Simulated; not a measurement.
# Ca: energies, forces and stress near the listed structure

A set of self-consistent runs on Ca under further strains and shifts, swapped elements, distortions that keep the symmetry, to map its energy surface near the listed cell.

Computed with an electronic-structure code (DFT PBEsol, scalar-relativistic, plane waves, PAW, unless a step's input says otherwise).

## Step 1: The starting structure

The structure is tetragonal, space group I4/mmm (No. 139). Conventional cell: a = 4.410 Å, b = 4.410 Å, c = 4.392 Å, α = 90.00°, β = 90.00°, γ = 90.00°. Around Ca (site symmetry 4/mmm) lie 8 Ca at 3.81 Å.

Coordinates:

```
CELL_PARAMETERS angstrom
-2.20520 2.20520 2.19611
2.20520 -2.20520 2.19611
2.20520 2.20520 -2.19611
ATOMIC_POSITIONS crystal
Ca 0.50000 0.50000 0.00000
```

The structure comes from the Materials Project (structure only).

## Step 2: A change within the space group

The change: strain xx, yy, zz, yz, xz, xy = +8.0, +8.0, -1.0, +0.0, +0.0, +0.0 %.

Contents of input.yaml:

```yaml
crystal:
  lattice:
    - [-2.3806730578, 2.3806730578, 2.1732093325]
    - [2.3806730578, -2.3806730578, 2.1732093325]
    - [2.3806730578, 2.3806730578, -2.1732093325]
  atoms:
    - { symbol: Ca, position: [0.5, 0.5, 0.0] }
basis:
  ecutwfc: 420
kpoints:
  mp_grid: { grid: [14, 14, 14] }
hamiltonian:
  xc: pbesol
scf:
  occupations: { method: gaussian, width: 0.1 }
output:
  forces: true
  stress: true
  eigenvalues: true
```

Started as:

```bash
$ dft run input.yaml --threads 1 --pin off --max-ram 1331MiB --backend cpu --events-out ev --progress --plain --runs-dir out
```

The log of the run, shortened:

```text
Warning: RAYON_NUM_THREADS=1 ignored (pool sized by the plan → 1); use --threads N
[...]
Pseudopotentials: kind: paw
Pseudopotential: Ca, paw, valence charge 10, recommended cutoff 420 eV (normal), Ca.paw
Functional definition: PBEsol
[...]
Crystal: 1 atoms, lattice volume = 49.268 Å³
Basis set: ecut = 420 eV, 967 PW (Γ), exchange–correlation on 54×54×54 points (8 copies of the dense FFT grid, shifted against one another)
Bands: 9, of which v1, the nominal top of the filled ones, is band 5 counted from 1 (4 counted from 0)
Symmetry: 16 space group operations
Space group: I4/mmm (ITA 139), of the structure as read, at distance tolerance 3.7e-5 Å
k-points: 244 of 2744
[...]
SCF iter   1: F=—  HF=-1793.641775 eV  |F-HF|=—  |Δ(HF+E_count)|=         —  Δρ=2.14e-3  dr2=2.57e-3  ethr=1.77e-3  ⟨swp⟩=5.8  Hψ=17696  notcnv=0
[...]
SCF iter   6: F=-1793.640837 eV  HF=-1793.640837 eV  |F-HF|=6.27e-10  |Δ(HF+E_count)|=   1.05e-8  Δρ=1.34e-6  dr2=6.41e-10  ethr=1.00e-9  ⟨swp⟩=4.6  Hψ=11036  notcnv=0
[...]
SCF converged after 6 iterations
Free energy (F): -1793.640837 eV
[...]
E sigma→0 (E₀):  -1793.637466 eV
Entropy (-TS):   -0.006742 eV (-6.742 meV/atom)
Fermi energy:    3.921740 eV
[...]
--- Forces (eV/Å), atoms counted from 1 ---
  atom   1  Ca     0.00000000     0.00000000     0.00000000
[...]
--- Stress (GPa, compression-positive) ---
       -2.564058       0.000000       0.000000
        0.000000      -2.564058       0.000000
       -0.000000       0.000000      -2.402555
  P = ⅓ Tr σ = -2.5102 GPa (-25.102 kbar)
--- Band table (eV; the first three rows and the last of 244) ---
  k-point 0: bands = ["-38.3549", "-19.3611", "-19.3562", "-19.3562", "0.1291", "5.7507", "6.1237", "6.1237", "6.6323"]
[...]
```

Wall time 5.8 s (1 thread of an Arm CPU, shared host); peak memory 0.37 GiB.

## Step 3: A distortion of lower symmetry

Against the listed cell: strain xx, yy, zz, yz, xz, xy = +0.6, +0.0, -2.7, +0.3, +0.6, -1.8 %.

Contents of input.yaml:

```yaml
crystal:
  lattice:
    - [-2.246382516, 2.251901562, 2.132101117]
    - [2.2708033127, -2.2366166029, 2.1412747694]
    - [2.1669069312, 2.1571410182, -2.1167528909]
  atoms:
    - { symbol: Ca, position: [0.5, 0.5, 0.0] }
basis:
  ecutwfc: 420
kpoints:
  mp_grid: { grid: [12, 12, 12] }
hamiltonian:
  xc: pbesol
scf:
  occupations: { method: gaussian, width: 0.1 }
output:
  forces: true
  stress: true
  eigenvalues: true
  populations: true
```

Started as:

```bash
$ dft run input.yaml --threads 1 --pin off --max-ram 1331MiB --backend cpu --events-out ev --progress --plain --runs-dir out
```

The log of the run, shortened:

```text
Warning: RAYON_NUM_THREADS=1 ignored (pool sized by the plan → 1); use --threads N
[...]
Pseudopotentials: kind: paw
Pseudopotential: Ca, paw, valence charge 10, recommended cutoff 420 eV (normal), Ca.paw
Functional definition: PBEsol
[...]
Crystal: 1 atoms, lattice volume = 41.791 Å³
Basis set: ecut = 420 eV, 821 PW (Γ), exchange–correlation on 54×54×50 points (8 copies of the dense FFT grid, shifted against one another)
Bands: 9, of which v1, the nominal top of the filled ones, is band 5 counted from 1 (4 counted from 0)
Symmetry: 2 space group operations
Space group: P-1 (ITA 2), of the structure as read, at distance tolerance 3.5e-5 Å
k-points: 868 of 1728
[...]
SCF iter   1: F=—  HF=-1793.715382 eV  |F-HF|=—  |Δ(HF+E_count)|=         —  Δρ=2.40e-3  dr2=2.35e-3  ethr=1.77e-3  ⟨swp⟩=6.1  Hψ=65683  notcnv=0
[...]
SCF iter   6: F=-1793.714566 eV  HF=-1793.714566 eV  |F-HF|=1.03e-10  |Δ(HF+E_count)|=   9.36e-9  Δρ=1.60e-6  dr2=1.07e-9  ethr=9.15e-10  ⟨swp⟩=2.4  Hψ=27391  notcnv=0
[...]
SCF converged after 6 iterations
Free energy (F): -1793.714566 eV
[...]
E sigma→0 (E₀):  -1793.710344 eV
Entropy (-TS):   -0.008444 eV (-8.444 meV/atom)
Fermi energy:    5.001852 eV
[...]
--- Forces (eV/Å), atoms counted from 1 ---
  atom   1  Ca     0.00000000     0.00000000     0.00000000
[...]
--- Stress (GPa, compression-positive) ---
       -0.534674       0.441169      -0.134221
        0.441169      -0.564724      -0.097857
       -0.134221      -0.097857      -0.552646
  P = ⅓ Tr σ = -0.5507 GPa (-5.507 kbar)
--- Band table (eV; the first three rows and the last of 868) ---
  k-point 0: bands = ["-36.8837", "-17.8781", "-17.8740", "-17.8705", "0.8976", "7.1478", "7.2440", "7.4534", "8.2687"]
[...]
--- Löwdin populations: 1 site ---
  site symbol       q [e]
     0     Ca      9.4961
  spilling = 0.050393 (of n_electrons = 10.000000)
```

It took 23 s on 1 thread of an Arm CPU, shared host; peak memory 0.56 GiB.

By site:

```csv
atom,Löwdin electrons
Ca1,9.50
```

The Löwdin counts miss 0.50 of the 10 electrons, which the atomic orbitals do not span, so they are no charges.

## Step 4: Changing settings: occupations.method cold, occupations.width 0.005

Changes to input.yaml since step 3:

```diff
@@ -14,7 +14,6 @@
 scf:
-  occupations: { method: gaussian, width: 0.1 }
+  occupations: { method: cold, width: 0.005 }
 output:
   forces: true
+  eigenvalues: true
   stress: true
-  eigenvalues: true
-  populations: true
```

Started as:

```bash
$ dft run input.yaml --threads 1 --pin off --max-ram 1331MiB --backend cpu --events-out ev --progress --plain --runs-dir out
```

The log of the run, shortened:

```text
Warning: RAYON_NUM_THREADS=1 ignored (pool sized by the plan → 1); use --threads N
[...]
Pseudopotentials: kind: paw
Pseudopotential: Ca, paw, valence charge 10, recommended cutoff 420 eV (normal), Ca.paw
Functional definition: PBEsol
[...]
Crystal: 1 atoms, lattice volume = 41.791 Å³
Basis set: ecut = 420 eV, 821 PW (Γ), exchange–correlation on 54×54×50 points (8 copies of the dense FFT grid, shifted against one another)
Bands: 9, of which v1, the nominal top of the filled ones, is band 5 counted from 1 (4 counted from 0)
Symmetry: 2 space group operations
Space group: P-1 (ITA 2), of the structure as read, at distance tolerance 3.5e-5 Å
k-points: 868 of 1728
[...]
SCF iter   1: F=—  HF=-1793.710871 eV  |F-HF|=—  |Δ(HF+E_count)|=         —  Δρ=2.48e-3  dr2=2.66e-3  ethr=1.77e-3  ⟨swp⟩=6.4  Hψ=68774  notcnv=0
[...]
SCF iter   5: F=-1793.710010 eV  HF=-1793.710010 eV  |F-HF|=3.25e-10  |Δ(HF+E_count)|=   1.52e-7  S|Δr|=    0.00e0  Δρ=1.62e-6  dr2=6.26e-10  ethr=1.00e-9  ⟨swp⟩=5.1  Hψ=39391  notcnv=0
[...]
SCF converged after 5 iterations
Stability not checked: this state was not tested for a lower state beside it, because cold or Methfessel-Paxton smearing, or corrected tetrahedra, fill the levels in a way that the test cannot read (fill_not_monotonic; see scf.lower_state_search)
Free energy (F): -1793.710010 eV
[...]
E sigma→0 (E₀):  -1793.710011 eV
Entropy (-TS):   0.000003 eV (0.003 meV/atom)
Fermi energy:    5.008037 eV
[...]
--- Forces (eV/Å), atoms counted from 1 ---
  atom   1  Ca     0.00000000     0.00000000     0.00000000
[...]
--- Stress (GPa, compression-positive) ---
       -0.466439       0.304953      -0.033806
        0.304953      -0.549899      -0.043515
       -0.033806      -0.043515      -0.676665
  P = ⅓ Tr σ = -0.5643 GPa (-5.643 kbar)
--- Band table (eV; the first three rows and the last of 868) ---
  k-point 0: bands = ["-36.8846", "-17.8820", "-17.8748", "-17.8682", "0.8976", "7.1479", "7.2427", "7.4531", "8.2661"]
[...]
```

It took 17 s on 1 thread of an Arm CPU, shared host; peak memory 0.57 GiB.

| run | ending | energy change | pressure (GPa) | gap (eV) | force (eV/Å) | cycles | time |
| --- | --- | --- | --- | --- | --- | --- | --- |
| step 3 | converged | 0 | -0.6 | 0.00 | 0.00 | 6 | 23 s |
| variant | converged | +0.3 meV/atom (σ→0) | -0.6 | 0.00 | 0.00 | 5 | 17 s |

Changing the smearing leaves the energy as it was (+0.3 meV/atom). Cost: 5 SCF cycles against 6.

## Step 5: A change within the space group

The change: strain xx, yy, zz, yz, xz, xy = -1.0, -1.0, +0.5, +0.0, +0.0, +0.0 %.

Contents of input.yaml:

```yaml
crystal:
  lattice:
    - [-2.1835938955, 2.1835938955, 2.207534607]
    - [2.1835938955, -2.1835938955, 2.207534607]
    - [2.1835938955, 2.1835938955, -2.207534607]
  atoms:
    - { symbol: Ca, position: [0.5, 0.5, 0.0] }
basis:
  ecutwfc: 420
kpoints:
  mp_grid: { grid: [14, 14, 14] }
hamiltonian:
  xc: pbesol
scf:
  occupations: { method: gaussian, width: 0.1 }
output:
  forces: true
  stress: true
  eigenvalues: true
```

Started as:

```bash
$ dft run input.yaml --threads 1 --pin off --max-ram 1331MiB --backend cpu --events-out ev --progress --plain --runs-dir out
```

The log of the run, shortened:

```text
Warning: RAYON_NUM_THREADS=1 ignored (pool sized by the plan → 1); use --threads N
[...]
Pseudopotentials: kind: paw
Pseudopotential: Ca, paw, valence charge 10, recommended cutoff 420 eV (normal), Ca.paw
Functional definition: PBEsol
[...]
Crystal: 1 atoms, lattice volume = 42.103 Å³
Basis set: ecut = 420 eV, 815 PW (Γ), exchange–correlation on 54×54×54 points (8 copies of the dense FFT grid, shifted against one another)
Bands: 9, of which v1, the nominal top of the filled ones, is band 5 counted from 1 (4 counted from 0)
Symmetry: 16 space group operations
Space group: I4/mmm (ITA 139), of the structure as read, at distance tolerance 3.5e-5 Å
k-points: 244 of 2744
[...]
SCF iter   1: F=—  HF=-1793.717202 eV  |F-HF|=—  |Δ(HF+E_count)|=         —  Δρ=2.35e-3  dr2=2.16e-3  ethr=1.77e-3  ⟨swp⟩=6.0  Hψ=18269  notcnv=0
[...]
SCF iter   6: F=-1793.716381 eV  HF=-1793.716381 eV  |F-HF|=6.73e-10  |Δ(HF+E_count)|=   1.05e-8  Δρ=2.25e-6  dr2=2.46e-9  ethr=7.21e-10  ⟨swp⟩=2.1  Hψ=7482  notcnv=0
[...]
SCF converged after 6 iterations
Free energy (F): -1793.716381 eV
[...]
E sigma→0 (E₀):  -1793.712135 eV
Entropy (-TS):   -0.008491 eV (-8.491 meV/atom)
Fermi energy:    4.948694 eV
[...]
--- Forces (eV/Å), atoms counted from 1 ---
  atom   1  Ca     0.00000000    -0.00000000    -0.00000000
[...]
--- Stress (GPa, compression-positive) ---
       -0.666529      -0.000000       0.000000
       -0.000000      -0.666529      -0.000000
       -0.000000       0.000000      -0.623837
  P = ⅓ Tr σ = -0.6523 GPa (-6.523 kbar)
--- Band table (eV; the first three rows and the last of 244) ---
  k-point 0: bands = ["-36.9521", "-17.9444", "-17.9444", "-17.9422", "0.8589", "7.2072", "7.2072", "7.2560", "8.2605"]
[...]
```

It took 5.3 s on 1 thread of an Arm CPU, shared host; peak memory 0.35 GiB.

## Step 6: Variant: dispersion d3bjatm

Changes to input.yaml since step 5:

```diff
@@ -13,2 +13,3 @@
   xc: pbesol
+  dispersion: d3bjatm
 scf:
@@ -17,3 +18,3 @@
   forces: true
+  eigenvalues: true
   stress: true
-  eigenvalues: true
```

Started as:

```bash
$ dft run input.yaml --threads 1 --pin off --max-ram 1331MiB --backend cpu --events-out ev --progress --plain --runs-dir out
```

The log of the run, shortened:

```text
Warning: RAYON_NUM_THREADS=1 ignored (pool sized by the plan → 1); use --threads N
[...]
Pseudopotentials: kind: paw
Pseudopotential: Ca, paw, valence charge 10, recommended cutoff 420 eV (normal), Ca.paw
Functional definition: PBEsol
[...]
Crystal: 1 atoms, lattice volume = 42.103 Å³
Basis set: ecut = 420 eV, 815 PW (Γ), exchange–correlation on 54×54×54 points (8 copies of the dense FFT grid, shifted against one another)
Bands: 9, of which v1, the nominal top of the filled ones, is band 5 counted from 1 (4 counted from 0)
Symmetry: 16 space group operations
Space group: I4/mmm (ITA 139), of the structure as read, at distance tolerance 3.5e-5 Å
k-points: 244 of 2744
[...]
SCF iter   1: F=—  HF=-1793.948417 eV  |F-HF|=—  |Δ(HF+E_count)|=         —  Δρ=2.35e-3  dr2=2.16e-3  ethr=1.77e-3  ⟨swp⟩=6.0  Hψ=18269  notcnv=0
[...]
SCF iter   6: F=-1793.947596 eV  HF=-1793.947596 eV  |F-HF|=6.73e-10  |Δ(HF+E_count)|=   1.05e-8  Δρ=2.25e-6  dr2=2.46e-9  ethr=7.21e-10  ⟨swp⟩=2.1  Hψ=7482  notcnv=0
[...]
SCF converged after 6 iterations
Free energy (F): -1793.947596 eV
[...]
E sigma→0 (E₀):  -1793.943350 eV
Entropy (-TS):   -0.008491 eV (-8.491 meV/atom)
Fermi energy:    4.948694 eV
[...]
--- Forces (eV/Å), atoms counted from 1 ---
  atom   1  Ca     0.00000000    -0.00000000    -0.00000000
[...]
--- Stress (GPa, compression-positive) ---
       -1.560249      -0.000000       0.000000
       -0.000000      -1.560249      -0.000000
       -0.000000       0.000000      -1.515939
  P = ⅓ Tr σ = -1.5455 GPa (-15.455 kbar)
--- Band table (eV; the first three rows and the last of 244) ---
  k-point 0: bands = ["-36.9521", "-17.9444", "-17.9444", "-17.9422", "0.8589", "7.2072", "7.2072", "7.2560", "8.2605"]
[...]
```

It took 5.2 s on 1 thread of an Arm CPU, shared host; peak memory 0.35 GiB.

| run | ending | energy change | pressure (GPa) | gap (eV) | force (eV/Å) | cycles | time |
| --- | --- | --- | --- | --- | --- | --- | --- |
| step 5 | converged | 0 | -0.7 | 0.00 | 0.00 | 6 | 5.3 s |
| variant | converged | -231.2 meV/atom (offset of the dispersion model) | -1.5 | 0.00 | 0.00 | 6 | 5.2 s |

Changing the dispersion term moves the energy by -231.2 meV/atom, and the pressure goes from -0.7 to -1.5 GPa. The dispersion term adds attraction between atoms and pulls the pressure down.

## Step 7: A distortion that keeps the symmetry

Against the listed cell: strain xx, yy, zz, yz, xz, xy = -0.2, -0.2, +2.8, +0.0, +0.0, +0.0 %.

Changes to input.yaml since step 5:

```diff
@@ -2,5 +2,5 @@
   lattice:
-    - [-2.1835938955, 2.1835938955, 2.207534607]
-    - [2.1835938955, -2.1835938955, 2.207534607]
-    - [2.1835938955, 2.1835938955, -2.207534607]
+    - [-2.1999344639, 2.1999344639, 2.2567495399]
+    - [2.1999344639, -2.1999344639, 2.2567495399]
+    - [2.1999344639, 2.1999344639, -2.2567495399]
   atoms:
```

Started as:

```bash
$ dft run input.yaml --threads 1 --pin off --max-ram 1331MiB --backend cpu --events-out ev --progress --plain --runs-dir out
```

The log of the run, shortened:

```text
Warning: RAYON_NUM_THREADS=1 ignored (pool sized by the plan → 1); use --threads N
[...]
Pseudopotentials: kind: paw
Pseudopotential: Ca, paw, valence charge 10, recommended cutoff 420 eV (normal), Ca.paw
Functional definition: PBEsol
[...]
Crystal: 1 atoms, lattice volume = 43.688 Å³
Basis set: ecut = 420 eV, 887 PW (Γ), exchange–correlation on 54×54×54 points (8 copies of the dense FFT grid, shifted against one another)
Bands: 9, of which v1, the nominal top of the filled ones, is band 5 counted from 1 (4 counted from 0)
Symmetry: 16 space group operations
Space group: I4/mmm (ITA 139), of the structure as read, at distance tolerance 3.5e-5 Å
k-points: 244 of 2744
[...]
SCF iter   1: F=—  HF=-1793.708391 eV  |F-HF|=—  |Δ(HF+E_count)|=         —  Δρ=2.33e-3  dr2=2.42e-3  ethr=1.77e-3  ⟨swp⟩=6.0  Hψ=18171  notcnv=0
[...]
SCF iter   6: F=-1793.707455 eV  HF=-1793.707455 eV  |F-HF|=3.20e-10  |Δ(HF+E_count)|=   5.10e-9  Δρ=1.46e-6  dr2=7.02e-10  ethr=8.23e-10  ⟨swp⟩=2.1  Hψ=7452  notcnv=0
[...]
SCF converged after 6 iterations
Free energy (F): -1793.707455 eV
[...]
E sigma→0 (E₀):  -1793.703237 eV
Entropy (-TS):   -0.008437 eV (-8.437 meV/atom)
Fermi energy:    4.693524 eV
[...]
--- Forces (eV/Å), atoms counted from 1 ---
  atom   1  Ca     0.00000000     0.00000000     0.00000000
[...]
--- Stress (GPa, compression-positive) ---
       -1.206277       0.000000       0.000000
        0.000000      -1.206277       0.000000
        0.000000      -0.000000      -1.115589
  P = ⅓ Tr σ = -1.1760 GPa (-11.760 kbar)
--- Band table (eV; the first three rows and the last of 244) ---
  k-point 0: bands = ["-37.2978", "-18.2945", "-18.2945", "-18.2904", "0.6737", "6.8818", "6.8818", "6.9905", "7.8735"]
[...]
```

It took 5.3 s on 1 thread of an Arm CPU, shared host; peak memory 0.36 GiB.

## Step 8: Substitution of an element, cell strained: Ca → Be, first probe

The change: Be takes all sites of Ca, and lengths are scaled by 0.727 as a first guess of the size; strain xx, yy, zz, yz, xz, xy = +4.3, +4.3, +4.3, +0.0, +0.0, +0.0 %.

Contents of input.yaml:

```yaml
crystal:
  lattice:
    - [-1.6735340108, 1.6735340108, 1.6666355222]
    - [1.6735340108, -1.6735340108, 1.6666355222]
    - [1.6735340108, 1.6735340108, -1.6666355222]
  atoms:
    - { symbol: Be, position: [0.5, 0.5, 0.0] }
basis:
  ecutwfc: 420
kpoints:
  mp_grid: { grid: [8, 8, 8] }
hamiltonian:
  xc: pbesol
scf:
  occupations: { method: gaussian, width: 0.1 }
output:
  forces: true
  stress: true
  eigenvalues: true
```

Started as:

```bash
$ dft run input.yaml --threads 1 --pin off --max-ram 1331MiB --backend cpu --events-out ev --progress --plain --runs-dir out
```

The log of the run, shortened:

```text
Warning: RAYON_NUM_THREADS=1 ignored (pool sized by the plan → 1); use --threads N
[...]
Pseudopotentials: kind: paw
Pseudopotential: Be, paw, valence charge 2, recommended cutoff 420 eV (normal), Be.paw
Functional definition: PBEsol
[...]
Crystal: 1 atoms, lattice volume = 18.671 Å³
Basis set: ecut = 420 eV, 369 PW (Γ), exchange–correlation on 40×40×40 points (8 copies of the dense FFT grid, shifted against one another)
Bands: 5, of which v1, the nominal top of the filled ones, is band 1 counted from 1 (0 counted from 0)
Symmetry: 16 space group operations
Space group: I4/mmm (ITA 139), of the structure as read, at distance tolerance 2.7e-5 Å
k-points: 59 of 512
[...]
SCF iter   1: F=—  HF=-88.749761 eV  |F-HF|=—  |Δ(HF+E_count)|=         —  Δρ=9.75e-4  dr2=1.85e-4  ethr=1.77e-3  ⟨swp⟩=4.8  Hψ=2858  notcnv=0
[...]
SCF iter   6: F=-88.749664 eV  HF=-88.749664 eV  |F-HF|=0.00e0  |Δ(HF+E_count)|=  3.72e-12  Δρ=5.67e-9  dr2=4.81e-15  ethr=1.00e-12  ⟨swp⟩=1.0  Hψ=748  notcnv=0
[...]
SCF converged after 6 iterations
Free energy (F): -88.749664 eV
[...]
E sigma→0 (E₀):  -88.749025 eV
Entropy (-TS):   -0.001277 eV (-1.277 meV/atom)
Fermi energy:    2.004145 eV
[...]
--- Forces (eV/Å), atoms counted from 1 ---
  atom   1  Be     0.00000000     0.00000000    -0.00000000
[...]
--- Stress (GPa, compression-positive) ---
      -23.165479       0.000000       0.000000
        0.000000     -23.165479       0.000000
        0.000000      -0.000000     -23.179420
  P = ⅓ Tr σ = -23.1701 GPa (-231.701 kbar)
--- Band table (eV; the first three rows and the last of 59) ---
  k-point 0: bands = ["-4.9977", "11.9063", "11.9063", "11.9200", "20.5147"]
[...]
```

Run time: 0.57 s. Hardware: 1 thread of an Arm CPU, shared host; peak memory 0.24 GiB.

## Step 9: One element swapped, cell strained: Ca → Be

Changes to input.yaml since step 8:

```diff
@@ -10,3 +10,3 @@
 kpoints:
-  mp_grid: { grid: [8, 8, 8] }
+  mp_grid: { grid: [18, 18, 18] }
 hamiltonian:
```

Started as:

```bash
$ dft run input.yaml --threads 1 --pin off --max-ram 1331MiB --backend cpu --events-out ev --progress --plain --runs-dir out
```

The log of the run, shortened:

```text
Warning: RAYON_NUM_THREADS=1 ignored (pool sized by the plan → 1); use --threads N
[...]
Pseudopotentials: kind: paw
Pseudopotential: Be, paw, valence charge 2, recommended cutoff 420 eV (normal), Be.paw
Functional definition: PBEsol
[...]
Crystal: 1 atoms, lattice volume = 18.671 Å³
Basis set: ecut = 420 eV, 369 PW (Γ), exchange–correlation on 40×40×40 points (8 copies of the dense FFT grid, shifted against one another)
Bands: 5, of which v1, the nominal top of the filled ones, is band 1 counted from 1 (0 counted from 0)
Symmetry: 16 space group operations
Space group: I4/mmm (ITA 139), of the structure as read, at distance tolerance 2.7e-5 Å
k-points: 480 of 5832
[...]
SCF iter   1: F=—  HF=-88.745305 eV  |F-HF|=—  |Δ(HF+E_count)|=         —  Δρ=8.83e-4  dr2=1.44e-4  ethr=1.77e-3  ⟨swp⟩=5.0  Hψ=23413  notcnv=0
[...]
SCF iter   6: F=-88.745199 eV  HF=-88.745199 eV  |F-HF|=2.84e-14  |Δ(HF+E_count)|=  3.18e-12  Δρ=4.89e-9  dr2=3.47e-15  ethr=1.00e-12  ⟨swp⟩=1.0  Hψ=6024  notcnv=0
[...]
SCF converged after 6 iterations
Free energy (F): -88.745199 eV
[...]
E sigma→0 (E₀):  -88.743915 eV
Entropy (-TS):   -0.002568 eV (-2.568 meV/atom)
Fermi energy:    2.056623 eV
[...]
--- Forces (eV/Å), atoms counted from 1 ---
  atom   1  Be     0.00000000     0.00000000     0.00000000
[...]
--- Stress (GPa, compression-positive) ---
      -22.718658       0.000000       0.000000
        0.000000     -22.718658       0.000000
       -0.000000      -0.000000     -23.017955
  P = ⅓ Tr σ = -22.8184 GPa (-228.184 kbar)
--- Band table (eV; the first three rows and the last of 480) ---
  k-point 0: bands = ["-4.9975", "11.9071", "11.9071", "11.9212", "20.5147"]
[...]
```

Run time: 2.9 s. Hardware: 1 thread of an Arm CPU, shared host; peak memory 0.32 GiB.

## Step 10: Summary of results

| step | case | energy (meV/atom) | pressure (GPa) | largest force (eV/Å) | gap on the mesh (eV) |
| --- | --- | --- | --- | --- | --- |
| 2 | a change within the space group | +0.0 | -2.5 | 0.00 | 0.00 |
| 3 | a distortion of lower symmetry | -72.9* | -0.6 | 0.00 | 0.00 |
| 5 | a change within the space group | -74.7 | -0.7 | 0.00 | 0.00 |
| 7 | a distortion that keeps the symmetry | -65.8 | -1.2 | 0.00 | 0.00 |
| 9 | one element swapped, cell strained: Ca → Be | n/a | -22.8 | 0.00 | 0.00 |

Energies are counted from step 2, with the smearing taken to zero; a star marks another k mesh, which can shift energies by itself, so starred rows don't rank against the others. Other atoms or functionals have another zero of energy (n/a). A gap of 0.00 means none on the mesh at this level.

In words: The distorted cells of the listed formula and level show no gap on the mesh.
